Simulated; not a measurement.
# TiB+ (triplet): PBE, BLYP, r2SCAN, B97M-V, PBE0, B3LYP, wB97M-V, B2PLYP over vertical gaps between states, def2-QZVPP

How well do these functionals follow the top wave-function level for TiB+ (triplet) over vertical gaps between states?

Method: def2-QZVPP, all electrons in the functionals, frozen cores in the correlation of double hybrids and RPA; program: unnamed code, Gaussian basis.

To be run: PBE, BLYP, r2SCAN, B97M-V, PBE0, B3LYP, wB97M-V, B2PLYP, at charge 1, triplet; charge 1, singlet; charge 1, quintet.

2 further runs of the same task are left out: 2 set aside as unsound or not needed.

## (1) What is computed

The geometry is a PBE0/def2-TZVP stationary point (not a proven minimum).

2 atoms, charge 1, spin multiplicity 3.

Atoms are counted from 1 here; the program's logs count them from 0.

Bond lengths: Ti1–B2 2.101 Å.

No dispersion term is added; B97M-V, wB97M-V hold VV10 nonlocal correlation. B3LYP takes the VWN-RPA correlation.

The geometry shown and the zero of energy belong to the point charge 1, triplet. The yardstick, UCCSD(T), and other wave-function levels (R restricted, U unrestricted, valence and pair active spaces) come from earlier runs.

## (2) PBE, charge 1, triplet

File in.yaml:

```yaml
crystal:
  periodic: [false, false, false]
  atoms:
    - {symbol: Ti, position_ang: [0.000000, 0.000000, 0.000000]}
    - {symbol: B, position_ang: [0.000000, 0.000000, 2.101000]}
basis:
  gaussian: {orbitals: "def2-QZVPP.json"}
total_charge: 1
magnetization: {spin_polarized: true, initial_magnetization: 2}
hamiltonian: {xc: {name: PBE}}
output: {orbitals: {seedname: orbitals}}
```

Started as:

```sh
$ dft run in.yaml --threads 2 --pin off --events-out ev --progress --plain --max-ram 24576MiB --backend cuda --devices 0, --max-vram 18GiB
```

The program printed, cut to the lines that bear on the results:

```text
Functional definition: PBE
  name "PBE"
  cite "Perdew, Burke & Ernzerhof, Phys. Rev. Lett. 77, 3865 (1996) doi:10.1103/PhysRevLett.77.3865"
  parent pbe
[...]
661 factors; their error is unknown
[...]
mean field -23771.82663030 eV, -873.5985155407 hartree, gradient 1.6e-6 eV, S^2 3.010971; 29 other end points of the search recorded, 0 dependent functions left out
reference -23771.82667500 eV, -873.5985171832 hartree; 14, 12 occupied and 136, 138 virtual orbitals, 661 factors
Total energy: -23771.82667500 eV, -873.5985171832 hartree
```

Run time: 41 s. Hardware: 1 × H100 (card shared with other runs) with 2 threads of AMD EPYC 7R13, shared host; peak host memory 0.84 GiB.

From the report: ⟨S²⟩ of the determinant 3.011 (pure triplet: 2.00). The determinant is far from a pure spin state, so its energy mixes those of several spin states (harmless only where they are near-degenerate, as at dissociation).

## (3) PBE, charge 1, singlet

in.yaml, as its differences from that of step 2:

```diff
@@ -8,3 +8,3 @@
 total_charge: 1
-magnetization: {spin_polarized: true, initial_magnetization: 2}
+magnetization: {spin_polarized: true, initial_magnetization: 0}
 hamiltonian: {xc: {name: PBE}}
```

Launched as before.

The program printed, cut to the lines that bear on the results:

```text
Functional definition: PBE
  name "PBE"
  cite "Perdew, Burke & Ernzerhof, Phys. Rev. Lett. 77, 3865 (1996) doi:10.1103/PhysRevLett.77.3865"
  parent pbe
[...]
661 factors; their error is unknown
[...]
mean field -23771.60341123 eV, -873.5903123911 hartree, gradient 9.3e-6 eV, S^2 1.816440; 29 other end points of the search recorded, 0 dependent functions left out
reference -23771.60345486 eV, -873.5903139945 hartree; 13, 13 occupied and 137, 137 virtual orbitals, 661 factors
Total energy: -23771.60345486 eV, -873.5903139945 hartree
```

Run time: 15 s. Hardware: 1 × H100 (card shared with other runs) with 2 threads of AMD EPYC 7R13, shared host; peak host memory 0.84 GiB.

From the report: ⟨S²⟩ of the determinant 1.816 (pure singlet: 0.00). The determinant is far from a pure spin state, so its energy mixes those of several spin states (harmless only where they are near-degenerate, as at dissociation).

From charge 1, triplet: +0.223 eV.

## (4) PBE, charge 1, quintet

in.yaml, as its differences from that of step 3:

```diff
@@ -8,3 +8,3 @@
 total_charge: 1
-magnetization: {spin_polarized: true, initial_magnetization: 0}
+magnetization: {spin_polarized: true, initial_magnetization: 4}
 hamiltonian: {xc: {name: PBE}}
```

Launched as before.

The program printed, cut to the lines that bear on the results:

```text
Functional definition: PBE
  name "PBE"
  cite "Perdew, Burke & Ernzerhof, Phys. Rev. Lett. 77, 3865 (1996) doi:10.1103/PhysRevLett.77.3865"
  parent pbe
[...]
661 factors; their error is unknown
[...]
mean field -23772.32824680 eV, -873.6169496070 hartree, gradient 1.6e-5 eV, S^2 6.003043; 7 other end points of the search recorded, 0 dependent functions left out
reference -23772.32829502 eV, -873.6169513791 hartree; 15, 11 occupied and 135, 139 virtual orbitals, 661 factors
Total energy: -23772.32829502 eV, -873.6169513791 hartree
```

Wall time 6.5 s (1 × H100 (card shared with other runs) with 2 threads of AMD EPYC 7R13, shared host); peak host memory 0.8 GiB.

From the report: ⟨S²⟩ of the determinant 6.003 (pure quintet: 6.00).

From charge 1, triplet: -0.502 eV.

## (5) BLYP, charge 1, triplet

in.yaml, as its differences from that of step 4:

```diff
@@ -8,4 +8,3 @@
 total_charge: 1
-magnetization: {spin_polarized: true, initial_magnetization: 4}
-hamiltonian: {xc: {name: PBE}}
-output: {orbitals: {seedname: orbitals}}
+magnetization: {spin_polarized: true, initial_magnetization: 2}
+hamiltonian: {xc: {name: BLYP}}
```

Launched as before.

The program printed, cut to the lines that bear on the results:

```text
Functional definition: BLYP
  name "BLYP"
  cite "Becke, Phys. Rev. A 38, 3098 (1988) doi:10.1103/PhysRevA.38.3098"
  cite "Lee, Yang & Parr, Phys. Rev. B 37, 785 (1988) doi:10.1103/PhysRevB.37.785"
[...]
661 factors; their error is unknown
[...]
mean field -23779.70306509 eV, -873.8879691804 hartree, gradient 1.5e-6 eV, S^2 3.007643; 33 other end points of the search recorded, 0 dependent functions left out
reference -23779.70333848 eV, -873.8879792272 hartree; 14, 12 occupied and 136, 138 virtual orbitals, 661 factors
Total energy: -23779.70333848 eV, -873.8879792272 hartree
```

It took 83 s on 1 × H100 (card shared with other runs) with 2 threads of AMD EPYC 7R13, shared host; peak host memory 0.8 GiB.

From the report: ⟨S²⟩ of the determinant 3.008 (pure triplet: 2.00). The determinant is far from a pure spin state, so its energy mixes those of several spin states (harmless only where they are near-degenerate, as at dissociation).

## (6) BLYP, charge 1, singlet

in.yaml, as its differences from that of step 5:

```diff
@@ -8,3 +8,3 @@
 total_charge: 1
-magnetization: {spin_polarized: true, initial_magnetization: 2}
+magnetization: {spin_polarized: true, initial_magnetization: 0}
 hamiltonian: {xc: {name: BLYP}}
```

The command is unchanged.

The program printed, cut to the lines that bear on the results:

```text
Functional definition: BLYP
  name "BLYP"
  cite "Becke, Phys. Rev. A 38, 3098 (1988) doi:10.1103/PhysRevA.38.3098"
  cite "Lee, Yang & Parr, Phys. Rev. B 37, 785 (1988) doi:10.1103/PhysRevB.37.785"
[...]
661 factors; their error is unknown
[...]
mean field -23779.51729532 eV, -873.8811422671 hartree, gradient 2.4e-6 eV, S^2 1.822135; 28 other end points of the search recorded, 0 dependent functions left out
reference -23779.51756785 eV, -873.8811522824 hartree; 13, 13 occupied and 137, 137 virtual orbitals, 661 factors
Total energy: -23779.51756785 eV, -873.8811522824 hartree
```

It took 14 s on 1 × H100 (card shared with other runs) with 2 threads of AMD EPYC 7R13, shared host; peak host memory 0.8 GiB.

From the report: ⟨S²⟩ of the determinant 1.822 (pure singlet: 0.00). The determinant is far from a pure spin state, so its energy mixes those of several spin states (harmless only where they are near-degenerate, as at dissociation).

From charge 1, triplet: +0.186 eV.

## (7) BLYP, charge 1, quintet

in.yaml, as its differences from that of step 6:

```diff
@@ -8,3 +8,3 @@
 total_charge: 1
-magnetization: {spin_polarized: true, initial_magnetization: 0}
+magnetization: {spin_polarized: true, initial_magnetization: 4}
 hamiltonian: {xc: {name: BLYP}}
```

The command is unchanged.

The program printed, cut to the lines that bear on the results:

```text
Functional definition: BLYP
  name "BLYP"
  cite "Becke, Phys. Rev. A 38, 3098 (1988) doi:10.1103/PhysRevA.38.3098"
  cite "Lee, Yang & Parr, Phys. Rev. B 37, 785 (1988) doi:10.1103/PhysRevB.37.785"
[...]
661 factors; their error is unknown
[...]
mean field -23780.11824353 eV, -873.9032267066 hartree, gradient 5.5e-6 eV, S^2 6.003170; 13 other end points of the search recorded, 0 dependent functions left out
reference -23780.11852102 eV, -873.9032369044 hartree; 15, 11 occupied and 135, 139 virtual orbitals, 661 factors
Total energy: -23780.11852102 eV, -873.9032369044 hartree
```

Wall time 7 s (1 × H100 (card shared with other runs) with 2 threads of AMD EPYC 7R13, shared host); peak host memory 0.81 GiB.

From the report: ⟨S²⟩ of the determinant 6.003 (pure quintet: 6.00).

From charge 1, triplet: -0.415 eV.

## (8) r2SCAN, charge 1, triplet

in.yaml, as its differences from that of step 7:

```diff
@@ -8,3 +8,3 @@
 total_charge: 1
-magnetization: {spin_polarized: true, initial_magnetization: 4}
-hamiltonian: {xc: {name: BLYP}}
+magnetization: {spin_polarized: true, initial_magnetization: 2}
+hamiltonian: {xc: {name: r2SCAN}}
```

The command is unchanged.

The program printed, cut to the lines that bear on the results:

```text
Functional definition: r2SCAN
  name "r2SCAN"
  cite "Furness, Kaplan, Ning, Perdew & Sun, J. Phys. Chem. Lett. 11, 8208 (2020) doi:10.1021/acs.jpclett.0c02405"
  cite "Furness, Kaplan, Ning, Perdew & Sun, J. Phys. Chem. Lett. 11, 9248 (2020) doi:10.1021/acs.jpclett.0c03077"
  parent r2scan
[...]
661 factors; their error is unknown
[...]
mean field -23777.78959437 eV, -873.8176504286 hartree, gradient 3.5e-6 eV, S^2 3.025924; 27 other end points of the search recorded, 0 dependent functions left out
reference -23777.78961201 eV, -873.8176510768 hartree; 14, 12 occupied and 136, 138 virtual orbitals, 661 factors
Total energy: -23777.78961201 eV, -873.8176510768 hartree
```

It took 44 s on 1 × H100 (card shared with other runs) with 2 threads of AMD EPYC 7R13, shared host; peak host memory 0.83 GiB.

From the report: ⟨S²⟩ of the determinant 3.026 (pure triplet: 2.00). The determinant is far from a pure spin state, so its energy mixes those of several spin states (harmless only where they are near-degenerate, as at dissociation).

## (9) r2SCAN, charge 1, singlet

in.yaml, as its differences from that of step 8:

```diff
@@ -8,3 +8,3 @@
 total_charge: 1
-magnetization: {spin_polarized: true, initial_magnetization: 2}
+magnetization: {spin_polarized: true, initial_magnetization: 0}
 hamiltonian: {xc: {name: r2SCAN}}
```

Launched as before.

The program printed, cut to the lines that bear on the results:

```text
Functional definition: r2SCAN
  name "r2SCAN"
  cite "Furness, Kaplan, Ning, Perdew & Sun, J. Phys. Chem. Lett. 11, 8208 (2020) doi:10.1021/acs.jpclett.0c02405"
  cite "Furness, Kaplan, Ning, Perdew & Sun, J. Phys. Chem. Lett. 11, 9248 (2020) doi:10.1021/acs.jpclett.0c03077"
  parent r2scan
[...]
661 factors; their error is unknown
[...]
mean field -23777.52425301 eV, -873.8078993132 hartree, gradient 2.3e-6 eV, S^2 1.981848; 27 other end points of the search recorded, 0 dependent functions left out
reference -23777.52427074 eV, -873.8078999649 hartree; 13, 13 occupied and 137, 137 virtual orbitals, 661 factors
Total energy: -23777.52427074 eV, -873.8078999649 hartree
```

Wall time 35 s (1 × H100 (card shared with other runs) with 2 threads of AMD EPYC 7R13, shared host); peak host memory 0.84 GiB.

From the report: ⟨S²⟩ of the determinant 1.982 (pure singlet: 0.00). The determinant is far from a pure spin state, so its energy mixes those of several spin states (harmless only where they are near-degenerate, as at dissociation).

From charge 1, triplet: +0.265 eV.

## (10) r2SCAN, charge 1, quintet

in.yaml, as its differences from that of step 9:

```diff
@@ -8,3 +8,3 @@
 total_charge: 1
-magnetization: {spin_polarized: true, initial_magnetization: 0}
+magnetization: {spin_polarized: true, initial_magnetization: 4}
 hamiltonian: {xc: {name: r2SCAN}}
```

The command is unchanged.

The program printed, cut to the lines that bear on the results:

```text
Functional definition: r2SCAN
  name "r2SCAN"
  cite "Furness, Kaplan, Ning, Perdew & Sun, J. Phys. Chem. Lett. 11, 8208 (2020) doi:10.1021/acs.jpclett.0c02405"
  cite "Furness, Kaplan, Ning, Perdew & Sun, J. Phys. Chem. Lett. 11, 9248 (2020) doi:10.1021/acs.jpclett.0c03077"
  parent r2scan
[...]
661 factors; their error is unknown
[...]
mean field -23778.26701162 eV, -873.8351951889 hartree, gradient 1.1e-5 eV, S^2 6.006109; 9 other end points of the search recorded, 0 dependent functions left out
reference -23778.26702987 eV, -873.8351958595 hartree; 15, 11 occupied and 135, 139 virtual orbitals, 661 factors
Total energy: -23778.26702987 eV, -873.8351958595 hartree
```

Run time: 6 s. Hardware: 1 × H100 (card shared with other runs) with 2 threads of AMD EPYC 7R13, shared host; peak host memory 0.84 GiB.

From the report: ⟨S²⟩ of the determinant 6.006 (pure quintet: 6.00).

From charge 1, triplet: -0.477 eV.

## (11) B97M-V, charge 1, triplet

in.yaml, as its differences from that of step 10:

```diff
@@ -8,3 +8,3 @@
 total_charge: 1
-magnetization: {spin_polarized: true, initial_magnetization: 4}
-hamiltonian: {xc: {name: r2SCAN}}
+magnetization: {spin_polarized: true, initial_magnetization: 2}
+hamiltonian: {xc: {name: B97M-V}}
```

Same command.

The program printed, cut to the lines that bear on the results:

```text
Functional definition: B97M-V
  name "B97M-V"
  cite "Mardirossian & Head-Gordon, J. Chem. Phys. 142, 074111 (2015) doi:10.1063/1.4907719"
  cite "Becke, J. Chem. Phys. 107, 8554 (1997) doi:10.1063/1.475007"
  cite "Vydrov & Van Voorhis, J. Chem. Phys. 133, 244103 (2010) doi:10.1063/1.3521275"
  # Of w^i u^j: cxij and so on, Table III.
[...]
  gx(w, u) = cx00 + cx01*u + cx02*u^2 + (cx10 + cx11*u)*w
  gss(w, u) = css00 + css02*u^2 + css10*w + (css32*w^3 + css42*w^4)*u^2
  gos(w, u) = cos00 + cos01*u + cos03*u^3 + cos10*w + cos32*w^3*u^2
[...]
      + integral(e_c_pw_mod_opposite_spin*gos(b97_w_opposite, b97_u_opposite)) + vv10(b, c)
661 factors; their error is unknown
[...]
mean field -23773.36533071 eV, -873.6550617380 hartree, gradient 5.8e-6 eV, S^2 3.009638; 24 other end points of the search recorded, 0 dependent functions left out
reference -23773.36539420 eV, -873.6550640709 hartree; 14, 12 occupied and 136, 138 virtual orbitals, 661 factors
Total energy: -23773.36539420 eV, -873.6550640709 hartree
```

Wall time 23 s (1 × H100 (card shared with other runs) with 2 threads of AMD EPYC 7R13, shared host); peak host memory 0.91 GiB.

From the report: ⟨S²⟩ of the determinant 3.010 (pure triplet: 2.00). The determinant is far from a pure spin state, so its energy mixes those of several spin states (harmless only where they are near-degenerate, as at dissociation).

## (12) B97M-V, charge 1, singlet

in.yaml, as its differences from that of step 11:

```diff
@@ -8,3 +8,3 @@
 total_charge: 1
-magnetization: {spin_polarized: true, initial_magnetization: 2}
+magnetization: {spin_polarized: true, initial_magnetization: 0}
 hamiltonian: {xc: {name: B97M-V}}
```

The command is unchanged.

The program printed, cut to the lines that bear on the results:

```text
Functional definition: B97M-V
  name "B97M-V"
  cite "Mardirossian & Head-Gordon, J. Chem. Phys. 142, 074111 (2015) doi:10.1063/1.4907719"
  cite "Becke, J. Chem. Phys. 107, 8554 (1997) doi:10.1063/1.475007"
  cite "Vydrov & Van Voorhis, J. Chem. Phys. 133, 244103 (2010) doi:10.1063/1.3521275"
  # Of w^i u^j: cxij and so on, Table III.
[...]
  gx(w, u) = cx00 + cx01*u + cx02*u^2 + (cx10 + cx11*u)*w
  gss(w, u) = css00 + css02*u^2 + css10*w + (css32*w^3 + css42*w^4)*u^2
  gos(w, u) = cos00 + cos01*u + cos03*u^3 + cos10*w + cos32*w^3*u^2
[...]
      + integral(e_c_pw_mod_opposite_spin*gos(b97_w_opposite, b97_u_opposite)) + vv10(b, c)
661 factors; their error is unknown
[...]
mean field -23773.09761373 eV, -873.6452233203 hartree, gradient 5.4e-6 eV, S^2 1.901163; 32 other end points of the search recorded, 0 dependent functions left out
reference -23773.09767585 eV, -873.6452256033 hartree; 13, 13 occupied and 137, 137 virtual orbitals, 661 factors
Total energy: -23773.09767585 eV, -873.6452256033 hartree
```

Run time: 2.3 min. Hardware: 1 × H100 (card shared with other runs) with 2 threads of AMD EPYC 7R13, shared host; peak host memory 0.9 GiB.

From the report: ⟨S²⟩ of the determinant 1.901 (pure singlet: 0.00). The determinant is far from a pure spin state, so its energy mixes those of several spin states (harmless only where they are near-degenerate, as at dissociation).

From charge 1, triplet: +0.268 eV.

## (13) B97M-V, charge 1, quintet

in.yaml, as its differences from that of step 12:

```diff
@@ -8,3 +8,3 @@
 total_charge: 1
-magnetization: {spin_polarized: true, initial_magnetization: 0}
+magnetization: {spin_polarized: true, initial_magnetization: 4}
 hamiltonian: {xc: {name: B97M-V}}
```

Same command.

The program printed, cut to the lines that bear on the results:

```text
Functional definition: B97M-V
  name "B97M-V"
  cite "Mardirossian & Head-Gordon, J. Chem. Phys. 142, 074111 (2015) doi:10.1063/1.4907719"
  cite "Becke, J. Chem. Phys. 107, 8554 (1997) doi:10.1063/1.475007"
  cite "Vydrov & Van Voorhis, J. Chem. Phys. 133, 244103 (2010) doi:10.1063/1.3521275"
  # Of w^i u^j: cxij and so on, Table III.
[...]
  gx(w, u) = cx00 + cx01*u + cx02*u^2 + (cx10 + cx11*u)*w
  gss(w, u) = css00 + css02*u^2 + css10*w + (css32*w^3 + css42*w^4)*u^2
  gos(w, u) = cos00 + cos01*u + cos03*u^3 + cos10*w + cos32*w^3*u^2
[...]
      + integral(e_c_pw_mod_opposite_spin*gos(b97_w_opposite, b97_u_opposite)) + vv10(b, c)
661 factors; their error is unknown
[...]
mean field -23774.06586674 eV, -873.6808059621 hartree, gradient 1.5e-5 eV, S^2 6.004283; 13 other end points of the search recorded, 0 dependent functions left out
reference -23774.06593350 eV, -873.6808084154 hartree; 15, 11 occupied and 135, 139 virtual orbitals, 661 factors
Total energy: -23774.06593350 eV, -873.6808084154 hartree
```

Run time: 8.5 s. Hardware: 1 × H100 (card shared with other runs) with 2 threads of AMD EPYC 7R13, shared host; peak host memory 0.91 GiB.

From the report: ⟨S²⟩ of the determinant 6.004 (pure quintet: 6.00).

From charge 1, triplet: -0.701 eV.

## (14) PBE0, charge 1, triplet

in.yaml, as its differences from that of step 13:

```diff
@@ -8,3 +8,4 @@
 total_charge: 1
-magnetization: {spin_polarized: true, initial_magnetization: 4}
-hamiltonian: {xc: {name: B97M-V}}
+magnetization: {spin_polarized: true, initial_magnetization: 2}
+hamiltonian: {xc: {name: PBE0}}
+output: {orbitals: {seedname: orbitals}}
```

The command is unchanged.

The program printed, cut to the lines that bear on the results:

```text
Functional definition: PBE0
  name "PBE0"
  cite "Adamo & Barone, J. Chem. Phys. 110, 6158 (1999) doi:10.1063/1.478522"
  cite "Perdew, Burke & Ernzerhof, Phys. Rev. Lett. 77, 3865 (1996) doi:10.1103/PhysRevLett.77.3865"
  parent pbe
[...]
740 factors; their error is unknown
[...]
mean field -23772.50540614 eV, -873.6234600929 hartree, gradient 1.9e-6 eV, S^2 3.012173; 20 other end points of the search recorded, 0 dependent functions left out
reference -23772.50543844 eV, -873.6234612796 hartree; 14, 12 occupied and 136, 138 virtual orbitals, 740 factors
Total energy: -23772.50543844 eV, -873.6234612796 hartree
```

Run time: 12 s. Hardware: 1 × H100 (card shared with other runs) with 2 threads of AMD EPYC 7R13, shared host; peak host memory 0.84 GiB.

From the report: ⟨S²⟩ of the determinant 3.012 (pure triplet: 2.00). The determinant is far from a pure spin state, so its energy mixes those of several spin states (harmless only where they are near-degenerate, as at dissociation).

## (15) PBE0, charge 1, singlet

in.yaml, as its differences from that of step 14:

```diff
@@ -8,3 +8,3 @@
 total_charge: 1
-magnetization: {spin_polarized: true, initial_magnetization: 2}
+magnetization: {spin_polarized: true, initial_magnetization: 0}
 hamiltonian: {xc: {name: PBE0}}
```

Same command.

The program printed, cut to the lines that bear on the results:

```text
Functional definition: PBE0
  name "PBE0"
  cite "Adamo & Barone, J. Chem. Phys. 110, 6158 (1999) doi:10.1063/1.478522"
  cite "Perdew, Burke & Ernzerhof, Phys. Rev. Lett. 77, 3865 (1996) doi:10.1103/PhysRevLett.77.3865"
  parent pbe
[...]
740 factors; their error is unknown
[...]
mean field -23772.20780389 eV, -873.6125234118 hartree, gradient 8.5e-6 eV, S^2 2.001265; 24 other end points of the search recorded, 0 dependent functions left out
reference -23772.20783617 eV, -873.6125245980 hartree; 13, 13 occupied and 137, 137 virtual orbitals, 740 factors
Total energy: -23772.20783617 eV, -873.6125245980 hartree
```

Run time: 26 s. Hardware: 1 × H100 (card shared with other runs) with 2 threads of AMD EPYC 7R13, shared host; peak host memory 0.82 GiB.

From the report: ⟨S²⟩ of the determinant 2.001 (pure singlet: 0.00). The determinant is far from a pure spin state, so its energy mixes those of several spin states (harmless only where they are near-degenerate, as at dissociation).

From charge 1, triplet: +0.298 eV.

[end of part 1 of 2]
